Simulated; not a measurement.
**AlAsH3 (doublet): PBE, r2SCAN, PBE0, B3LYP, r2SCANh over vertical spin and charge gaps and displaced geometries, cc-pVDZ**

Aim: run AlAsH3 (doublet) with these functionals over vertical spin and charge gaps and displaced geometries, and hold them against the top wave-function level at the same points.

The runs use an electronic-structure code, Gaussian basis; cc-pVDZ, all electrons in the functionals.

To be run: PBE, r2SCAN, PBE0, B3LYP, r2SCANh, at charge 0, doublet; charge 0, quartet; charge 1, singlet; charge 1, triplet; displaced geometry v1; displaced geometry v2 (not every functional at every point).

24 further runs of the same task are left out: 3 for a known fault of the program, 9 that didn't finish, 12 set aside as unsound or not needed.

## (1) The system

The geometry is a PBE0/def2-TZVP stationary point (not a proven minimum). No spin-orbit coupling is included. The filled d shell of As may be among the frozen orbitals whatever the setting's name suggests; the logs give the count.

5 atoms, charge 0, spin multiplicity 2.

Atoms are counted from 1 here; the program's logs count them from 0.

Bond lengths: Al1–As2 2.440 Å, Al1–H3 1.587 Å, Al1–H4 1.587 Å, As2–H5 1.528 Å. Angles: As2–Al1–H3 121.9°, As2–Al1–H4 117.9°, H3–Al1–H4 120.2°, Al1–As2–H5 91.0°.

No dispersion term is added. B3LYP takes the VWN-RPA correlation.

The geometry shown and the zero of energy belong to the point charge 0, doublet. The yardstick, UCCSDT(Q), and other wave-function levels (R restricted, U unrestricted, valence and pair active spaces) come from earlier runs.

## (2) PBE, charge 0, doublet

in.yaml

```yaml
crystal:
  periodic: [false, false, false]
  atoms:
    - {symbol: Al, position_ang: [0.000000, 0.020463, 1.750773]}
    - {symbol: As, position_ang: [0.000000, -0.027757, -0.688843]}
    - {symbol: H, position_ang: [0.000000, 1.383794, 2.563130]}
    - {symbol: H, position_ang: [0.000000, -1.367803, 2.519896]}
    - {symbol: H, position_ang: [0.000000, 1.499472, -0.746751]}
basis:
  gaussian: {orbitals: cc-pVDZ}
magnetization: {spin_polarized: true, initial_magnetization: 1}
hamiltonian: {xc: {name: PBE}}
output: {orbitals: {seedname: orbitals}}
```

Command:

```bash
$ dft run in.yaml --threads 1 --pin off --events-out ev --progress --plain --max-ram 2393MiB
```

What it wrote, cut to the lines that bear on the results:

```text
Functional definition: PBE
  name "PBE"
  cite "Perdew, Burke & Ernzerhof, Phys. Rev. Lett. 77, 3865 (1996) doi:10.1103/PhysRevLett.77.3865"
  parent pbe
[...]
794 factors; their error is unknown
[...]
mean field -67472.12111548 eV, -2479.5547167476 hartree, gradient 4.8e-5 eV, S^2 0.752171; 3 other end points of the search recorded, 0 dependent functions left out
reference -67472.12115248 eV, -2479.5547181073 hartree; 25, 24 occupied and 35, 36 virtual orbitals, 794 factors
Total energy: -67472.12115248 eV, -2479.5547181073 hartree
```

Wall time 11 s (1 thread of Intel Xeon at 2.50GHz, shared host).

From the report: ⟨S²⟩ of the determinant 0.752 (pure doublet: 0.75).

## (3) PBE, charge 0, quartet

Changes to in.yaml since step 2:

```diff
@@ -10,3 +10,3 @@
   gaussian: {orbitals: cc-pVDZ}
-magnetization: {spin_polarized: true, initial_magnetization: 1}
+magnetization: {spin_polarized: true, initial_magnetization: 3}
 hamiltonian: {xc: {name: PBE}}
```

Launched as before.

What it wrote, cut to the lines that bear on the results:

```text
Functional definition: PBE
  name "PBE"
  cite "Perdew, Burke & Ernzerhof, Phys. Rev. Lett. 77, 3865 (1996) doi:10.1103/PhysRevLett.77.3865"
  parent pbe
[...]
794 factors; their error is unknown
[...]
mean field -67468.38232937 eV, -2479.4173188923 hartree, gradient 2.1e-5 eV, S^2 3.755604; 10 other end points of the search recorded, 0 dependent functions left out
reference -67468.38237077 eV, -2479.4173204137 hartree; 26, 23 occupied and 34, 37 virtual orbitals, 794 factors
Total energy: -67468.38237077 eV, -2479.4173204137 hartree
```

Run time: 19 s. Hardware: 1 thread of Intel Xeon at 2.50GHz, shared host.

From the report: ⟨S²⟩ of the determinant 3.756 (pure quartet: 3.75).

From charge 0, doublet: +3.739 eV.

## (4) PBE, charge 1, singlet

Changes to in.yaml since step 3:

```diff
@@ -10,3 +10,4 @@
   gaussian: {orbitals: cc-pVDZ}
-magnetization: {spin_polarized: true, initial_magnetization: 3}
+total_charge: 1
+magnetization: {spin_polarized: true, initial_magnetization: 0}
 hamiltonian: {xc: {name: PBE}}
```

Same command.

What it wrote, cut to the lines that bear on the results:

```text
Functional definition: PBE
  name "PBE"
  cite "Perdew, Burke & Ernzerhof, Phys. Rev. Lett. 77, 3865 (1996) doi:10.1103/PhysRevLett.77.3865"
  parent pbe
[...]
794 factors; their error is unknown
[...]
mean field -67463.00196244 eV, -2479.2195940547 hartree, gradient 1.1e-5 eV, S^2 0.722106; 19 other end points of the search recorded, 0 dependent functions left out
reference -67463.00200177 eV, -2479.2195954997 hartree; 24, 24 occupied and 36, 36 virtual orbitals, 794 factors
Total energy: -67463.00200177 eV, -2479.2195954997 hartree
```

Wall time 32 s (1 thread of Intel Xeon at 2.50GHz, shared host).

From the report: ⟨S²⟩ of the determinant 0.722 (pure singlet: 0.00). The determinant is far from a pure spin state, so its energy mixes those of several spin states (harmless only where they are near-degenerate, as at dissociation).

From charge 0, doublet: +9.119 eV.

## (5) PBE, charge 1, triplet

Changes to in.yaml since step 4:

```diff
@@ -11,3 +11,3 @@
 total_charge: 1
-magnetization: {spin_polarized: true, initial_magnetization: 0}
+magnetization: {spin_polarized: true, initial_magnetization: 2}
 hamiltonian: {xc: {name: PBE}}
```

The command is unchanged.

What it wrote, cut to the lines that bear on the results:

```text
Functional definition: PBE
  name "PBE"
  cite "Perdew, Burke & Ernzerhof, Phys. Rev. Lett. 77, 3865 (1996) doi:10.1103/PhysRevLett.77.3865"
  parent pbe
[...]
794 factors; their error is unknown
[...]
mean field -67463.02349745 eV, -2479.2203854515 hartree, gradient 3.3e-5 eV, S^2 2.003748; 6 other end points of the search recorded, 0 dependent functions left out
reference -67463.02353724 eV, -2479.2203869139 hartree; 25, 23 occupied and 35, 37 virtual orbitals, 794 factors
Total energy: -67463.02353724 eV, -2479.2203869139 hartree
```

Run time: 12 s. Hardware: 1 thread of Intel Xeon at 2.50GHz, shared host.

From the report: ⟨S²⟩ of the determinant 2.004 (pure triplet: 2.00).

From charge 0, doublet: +9.098 eV.

## (6) PBE, displaced geometry v1

in.yaml

```yaml
crystal:
  periodic: [false, false, false]
  atoms:
    - {symbol: Al, position_ang: [0.001618, 0.031797, 1.760208]}
    - {symbol: As, position_ang: [0.000785, -0.032566, -0.690561]}
    - {symbol: H, position_ang: [0.048749, 1.438295, 2.518799]}
    - {symbol: H, position_ang: [-0.054028, -1.376116, 2.505367]}
    - {symbol: H, position_ang: [-0.096412, 1.507338, -0.812769]}
basis:
  gaussian: {orbitals: cc-pVDZ}
magnetization: {spin_polarized: true, initial_magnetization: 1}
hamiltonian: {xc: {name: PBE}}
output: {orbitals: {seedname: orbitals}}
```

Launched as before.

What it wrote, cut to the lines that bear on the results:

```text
Functional definition: PBE
  name "PBE"
  cite "Perdew, Burke & Ernzerhof, Phys. Rev. Lett. 77, 3865 (1996) doi:10.1103/PhysRevLett.77.3865"
  parent pbe
[...]
794 factors; their error is unknown
[...]
mean field -67472.12453690 eV, -2479.5548424826 hartree, gradient 1.6e-5 eV, S^2 0.752202; 1 other end points of the search recorded, 0 dependent functions left out
reference -67472.12457386 eV, -2479.5548438405 hartree; 25, 24 occupied and 35, 36 virtual orbitals, 794 factors
Total energy: -67472.12457386 eV, -2479.5548438405 hartree
```

It took 7 s on 1 thread of Intel Xeon at 2.50GHz, shared host.

From the report: ⟨S²⟩ of the determinant 0.752 (pure doublet: 0.75).

From charge 0, doublet: -0.003 eV.

## (7) PBE, displaced geometry v2

in.yaml

```yaml
crystal:
  periodic: [false, false, false]
  atoms:
    - {symbol: Al, position_ang: [0.119663, 0.016422, 1.743034]}
    - {symbol: As, position_ang: [-0.045211, -0.023424, -0.684988]}
    - {symbol: H, position_ang: [0.031409, 1.355703, 2.558805]}
    - {symbol: H, position_ang: [0.114517, -1.451163, 2.533785]}
    - {symbol: H, position_ang: [0.011459, 1.396979, -0.835745]}
basis:
  gaussian: {orbitals: cc-pVDZ}
magnetization: {spin_polarized: true, initial_magnetization: 1}
hamiltonian: {xc: {name: PBE}}
output: {orbitals: {seedname: orbitals}}
```

The command is unchanged.

What it wrote, cut to the lines that bear on the results:

```text
Functional definition: PBE
  name "PBE"
  cite "Perdew, Burke & Ernzerhof, Phys. Rev. Lett. 77, 3865 (1996) doi:10.1103/PhysRevLett.77.3865"
  parent pbe
[...]
794 factors; their error is unknown
[...]
mean field -67471.94802316 eV, -2479.5483557222 hartree, gradient 2.0e-5 eV, S^2 0.752088; 1 other end points of the search recorded, 0 dependent functions left out
reference -67471.94806034 eV, -2479.5483570885 hartree; 25, 24 occupied and 35, 36 virtual orbitals, 794 factors
Total energy: -67471.94806034 eV, -2479.5483570885 hartree
```

Run time: 7 s. Hardware: 1 thread of Intel Xeon at 2.50GHz, shared host.

From the report: ⟨S²⟩ of the determinant 0.752 (pure doublet: 0.75).

From charge 0, doublet: +0.173 eV.

## (8) r2SCAN, charge 0, doublet

in.yaml

```yaml
crystal:
  periodic: [false, false, false]
  atoms:
    - {symbol: Al, position_ang: [0.000000, 0.020463, 1.750773]}
    - {symbol: As, position_ang: [0.000000, -0.027757, -0.688843]}
    - {symbol: H, position_ang: [0.000000, 1.383794, 2.563130]}
    - {symbol: H, position_ang: [0.000000, -1.367803, 2.519896]}
    - {symbol: H, position_ang: [0.000000, 1.499472, -0.746751]}
basis:
  gaussian: {orbitals: cc-pVDZ}
magnetization: {spin_polarized: true, initial_magnetization: 1}
hamiltonian: {xc: {name: r2SCAN}}
output: {forces: true}
```

The command is unchanged.

What it wrote:

```text
Functional definition: r2SCAN
  name "r2SCAN"
  cite "Furness, Kaplan, Ning, Perdew & Sun, J. Phys. Chem. Lett. 11, 8208 (2020) doi:10.1021/acs.jpclett.0c02405"
  cite "Furness, Kaplan, Ning, Perdew & Sun, J. Phys. Chem. Lett. 11, 9248 (2020) doi:10.1021/acs.jpclett.0c03077"
  parent r2scan
  parameter k0 = 0.174
  parameter k1 = 0.065
  parameter a1 = 4.9479
  exchange = r2scan_x(k0 = k0, k1 = k1, a1 = a1)
  correlation = r2scan_c
794 factors; their error is unknown
mean field evaluation 1: about -67483.6517 eV, gradient 8.1e0 eV
mean field evaluation 2: about -67484.1279 eV, gradient 3.5e0 eV
mean field evaluation 4: about -67484.2401 eV, gradient 3.3e-1 eV
mean field evaluation 8: about -67484.2076 eV, gradient 1.5e-2 eV
mean field evaluation 16: about -67482.7440 eV, gradient 4.1e0 eV
mean field -67484.20764539 eV, -2479.9988885293 hartree, gradient 7.0e-5 eV, S^2 0.754262; 1 other end points of the search recorded, 0 dependent functions left out
the calculation of the forces begins
reference -67484.20765931 eV, -2479.9988890407 hartree; 25, 24 occupied and 35, 36 virtual orbitals, 794 factors
Total energy: -67484.20765931 eV, -2479.9988890407 hartree
Atom 0 at     0.000000     0.020463     1.750773 Å, force    -0.000000    -0.001841     0.015246 eV/Å
Atom 1 at     0.000000    -0.027757    -0.688843 Å, force    -0.000000    -0.087484    -0.109544 eV/Å
Atom 2 at     0.000000     1.383794     2.563130 Å, force     0.000000     0.093351     0.054252 eV/Å
Atom 3 at     0.000000    -1.367803     2.519896 Å, force    -0.000000    -0.090882     0.047444 eV/Å
Atom 4 at     0.000000     1.499472    -0.746751 Å, force    -0.000000     0.086856    -0.007398 eV/Å
Dipole moment:     0.000000     0.074146     0.039599 e Å
```

It took 16 s on 1 thread of Intel Xeon at 2.50GHz, shared host.

From the report: ⟨S²⟩ of the determinant 0.754 (pure doublet: 0.75).

## (9) r2SCAN, charge 0, quartet

Changes to in.yaml since step 8:

```diff
@@ -10,3 +10,3 @@
   gaussian: {orbitals: cc-pVDZ}
-magnetization: {spin_polarized: true, initial_magnetization: 1}
+magnetization: {spin_polarized: true, initial_magnetization: 3}
 hamiltonian: {xc: {name: r2SCAN}}
```

Launched as before.

What it wrote:

```text
Functional definition: r2SCAN
  name "r2SCAN"
  cite "Furness, Kaplan, Ning, Perdew & Sun, J. Phys. Chem. Lett. 11, 8208 (2020) doi:10.1021/acs.jpclett.0c02405"
  cite "Furness, Kaplan, Ning, Perdew & Sun, J. Phys. Chem. Lett. 11, 9248 (2020) doi:10.1021/acs.jpclett.0c03077"
  parent r2scan
  parameter k0 = 0.174
  parameter k1 = 0.065
  parameter a1 = 4.9479
  exchange = r2scan_x(k0 = k0, k1 = k1, a1 = a1)
  correlation = r2scan_c
794 factors; their error is unknown
mean field evaluation 1: about -67478.9853 eV, gradient 1.1e1 eV
mean field evaluation 2: about -67462.4724 eV, gradient 3.6e1 eV
mean field evaluation 4: about -67480.4230 eV, gradient 1.6e0 eV
mean field evaluation 8: about -67480.4569 eV, gradient 1.6e-1 eV
mean field evaluation 16: about -67480.4267 eV, gradient 1.1e-3 eV
mean field evaluation 32: about -67478.2151 eV, gradient 5.9e0 eV
mean field evaluation 64: about -67478.9093 eV, gradient 1.5e-4 eV
mean field -67480.42665134 eV, -2479.8599395608 hartree, gradient 2.7e-5 eV, S^2 3.762104; 8 other end points of the search recorded, 0 dependent functions left out
the calculation of the forces begins
reference -67480.42666648 eV, -2479.8599401171 hartree; 26, 23 occupied and 34, 37 virtual orbitals, 794 factors
Total energy: -67480.42666648 eV, -2479.8599401171 hartree
Atom 0 at     0.000000     0.020463     1.750773 Å, force    -0.000000    -0.528598     2.528127 eV/Å
Atom 1 at     0.000000    -0.027757    -0.688843 Å, force     0.000000     0.303895    -1.230217 eV/Å
Atom 2 at     0.000000     1.383794     2.563130 Å, force     0.000000     0.569847    -0.543443 eV/Å
Atom 3 at     0.000000    -1.367803     2.519896 Å, force     0.000000    -0.360866    -0.419266 eV/Å
Atom 4 at     0.000000     1.499472    -0.746751 Å, force    -0.000000     0.015722    -0.335202 eV/Å
Dipole moment:     0.000000     0.117719    -0.926604 e Å
```

It took 34 s on 1 thread of Intel Xeon at 2.50GHz, shared host.

From the report: ⟨S²⟩ of the determinant 3.762 (pure quartet: 3.75).

From charge 0, doublet: +3.781 eV.

## (10) r2SCAN, charge 1, singlet

Changes to in.yaml since step 9:

```diff
@@ -10,4 +10,4 @@
   gaussian: {orbitals: cc-pVDZ}
-magnetization: {spin_polarized: true, initial_magnetization: 3}
+total_charge: 1
+magnetization: {spin_polarized: true, initial_magnetization: 0}
 hamiltonian: {xc: {name: r2SCAN}}
-output: {forces: true}
```

Same command.

What it wrote, cut to the lines that bear on the results:

```text
Functional definition: r2SCAN
  name "r2SCAN"
  cite "Furness, Kaplan, Ning, Perdew & Sun, J. Phys. Chem. Lett. 11, 8208 (2020) doi:10.1021/acs.jpclett.0c02405"
  cite "Furness, Kaplan, Ning, Perdew & Sun, J. Phys. Chem. Lett. 11, 9248 (2020) doi:10.1021/acs.jpclett.0c03077"
  parent r2scan
[...]
794 factors; their error is unknown
[...]
mean field -67474.96839180 eV, -2479.6593522225 hartree, gradient 1.0e-5 eV, S^2 0.799785; 18 other end points of the search recorded, 0 dependent functions left out
reference -67474.96840585 eV, -2479.6593527389 hartree; 24, 24 occupied and 36, 36 virtual orbitals, 794 factors
Total energy: -67474.96840585 eV, -2479.6593527389 hartree
```

It took 81 s on 1 thread of Intel Xeon at 2.50GHz, shared host.

From the report: ⟨S²⟩ of the determinant 0.800 (pure singlet: 0.00). The determinant is far from a pure spin state, so its energy mixes those of several spin states (harmless only where they are near-degenerate, as at dissociation).

From charge 0, doublet: +9.239 eV.

## (11) r2SCAN, charge 1, triplet

Changes to in.yaml since step 10:

```diff
@@ -11,3 +11,3 @@
 total_charge: 1
-magnetization: {spin_polarized: true, initial_magnetization: 0}
+magnetization: {spin_polarized: true, initial_magnetization: 2}
 hamiltonian: {xc: {name: r2SCAN}}
```

Launched as before.

What it wrote, cut to the lines that bear on the results:

```text
Functional definition: r2SCAN
  name "r2SCAN"
  cite "Furness, Kaplan, Ning, Perdew & Sun, J. Phys. Chem. Lett. 11, 8208 (2020) doi:10.1021/acs.jpclett.0c02405"
  cite "Furness, Kaplan, Ning, Perdew & Sun, J. Phys. Chem. Lett. 11, 9248 (2020) doi:10.1021/acs.jpclett.0c03077"
  parent r2scan
[...]
794 factors; their error is unknown
[...]
mean field -67475.01677667 eV, -2479.6611303336 hartree, gradient 2.7e-5 eV, S^2 2.008487; 3 other end points of the search recorded, 0 dependent functions left out
reference -67475.01679080 eV, -2479.6611308529 hartree; 25, 23 occupied and 35, 37 virtual orbitals, 794 factors
Total energy: -67475.01679080 eV, -2479.6611308529 hartree
```

It took 16 s on 1 thread of Intel Xeon at 2.50GHz, shared host.

From the report: ⟨S²⟩ of the determinant 2.008 (pure triplet: 2.00).

From charge 0, doublet: +9.191 eV.

## (12) r2SCAN, displaced geometry v1

in.yaml

```yaml
crystal:
  periodic: [false, false, false]
  atoms:
    - {symbol: Al, position_ang: [0.001618, 0.031797, 1.760208]}
    - {symbol: As, position_ang: [0.000785, -0.032566, -0.690561]}
    - {symbol: H, position_ang: [0.048749, 1.438295, 2.518799]}
    - {symbol: H, position_ang: [-0.054028, -1.376116, 2.505367]}
    - {symbol: H, position_ang: [-0.096412, 1.507338, -0.812769]}
basis:
  gaussian: {orbitals: cc-pVDZ}
magnetization: {spin_polarized: true, initial_magnetization: 1}
hamiltonian: {xc: {name: r2SCAN}}
```

Launched as before.

What it wrote, cut to the lines that bear on the results:

```text
Functional definition: r2SCAN
  name "r2SCAN"
  cite "Furness, Kaplan, Ning, Perdew & Sun, J. Phys. Chem. Lett. 11, 8208 (2020) doi:10.1021/acs.jpclett.0c02405"
  cite "Furness, Kaplan, Ning, Perdew & Sun, J. Phys. Chem. Lett. 11, 9248 (2020) doi:10.1021/acs.jpclett.0c03077"
  parent r2scan
[...]
794 factors; their error is unknown
[...]
mean field -67484.20077137 eV, -2479.9986359136 hartree, gradient 8.0e-5 eV, S^2 0.754303; 2 other end points of the search recorded, 0 dependent functions left out
reference -67484.20078526 eV, -2479.9986364240 hartree; 25, 24 occupied and 35, 36 virtual orbitals, 794 factors
Total energy: -67484.20078526 eV, -2479.9986364240 hartree
```

Run time: 11 s. Hardware: 1 thread of Intel Xeon at 2.50GHz, shared host.

From the report: ⟨S²⟩ of the determinant 0.754 (pure doublet: 0.75).

From charge 0, doublet: +0.007 eV.

## (13) r2SCAN, displaced geometry v2

in.yaml

```yaml
crystal:
  periodic: [false, false, false]
  atoms:
    - {symbol: Al, position_ang: [0.119663, 0.016422, 1.743034]}
    - {symbol: As, position_ang: [-0.045211, -0.023424, -0.684988]}
    - {symbol: H, position_ang: [0.031409, 1.355703, 2.558805]}
    - {symbol: H, position_ang: [0.114517, -1.451163, 2.533785]}
    - {symbol: H, position_ang: [0.011459, 1.396979, -0.835745]}
basis:
  gaussian: {orbitals: cc-pVDZ}
magnetization: {spin_polarized: true, initial_magnetization: 1}
hamiltonian: {xc: {name: r2SCAN}}
output: {forces: true}
```

Launched as before.

What it wrote:

```text
Functional definition: r2SCAN
  name "r2SCAN"
  cite "Furness, Kaplan, Ning, Perdew & Sun, J. Phys. Chem. Lett. 11, 8208 (2020) doi:10.1021/acs.jpclett.0c02405"
  cite "Furness, Kaplan, Ning, Perdew & Sun, J. Phys. Chem. Lett. 11, 9248 (2020) doi:10.1021/acs.jpclett.0c03077"
  parent r2scan
  parameter k0 = 0.174
  parameter k1 = 0.065
  parameter a1 = 4.9479
  exchange = r2scan_x(k0 = k0, k1 = k1, a1 = a1)
  correlation = r2scan_c
794 factors; their error is unknown
mean field evaluation 1: about -67483.4721 eV, gradient 8.3e0 eV
mean field evaluation 2: about -67483.9480 eV, gradient 4.0e0 eV
mean field evaluation 4: about -67484.0845 eV, gradient 3.1e-1 eV
mean field evaluation 8: about -67484.0523 eV, gradient 9.6e-3 eV
mean field evaluation 16: about -67484.0523 eV, gradient 3.9e-5 eV
mean field -67484.05228725 eV, -2479.9931792229 hartree, gradient 3.9e-5 eV, S^2 0.754165; 2 other end points of the search recorded, 0 dependent functions left out
the calculation of the forces begins
reference -67484.05230116 eV, -2479.9931797339 hartree; 25, 24 occupied and 35, 36 virtual orbitals, 794 factors
Total energy: -67484.05230116 eV, -2479.9931797339 hartree
Atom 0 at     0.119663     0.016422     1.743034 Å, force    -0.187511    -0.894168     0.323690 eV/Å
Atom 1 at    -0.045211    -0.023424    -0.684988 Å, force    -0.068210    -2.347394     0.015988 eV/Å
Atom 2 at     0.031409     1.355703     2.558805 Å, force     0.061559     0.270899     0.195990 eV/Å
Atom 3 at     0.114517    -1.451163     2.533785 Å, force     0.083708     0.709595    -0.396226 eV/Å
Atom 4 at     0.011459     1.396979    -0.835745 Å, force     0.110455     2.261067    -0.139442 eV/Å
Dipole moment:     0.061220     0.138253     0.022595 e Å
```

Wall time 16 s (1 thread of Intel Xeon at 2.50GHz, shared host).

From the report: ⟨S²⟩ of the determinant 0.754 (pure doublet: 0.75).

From charge 0, doublet: +0.155 eV.

(Part 1 of 3 ends here.)
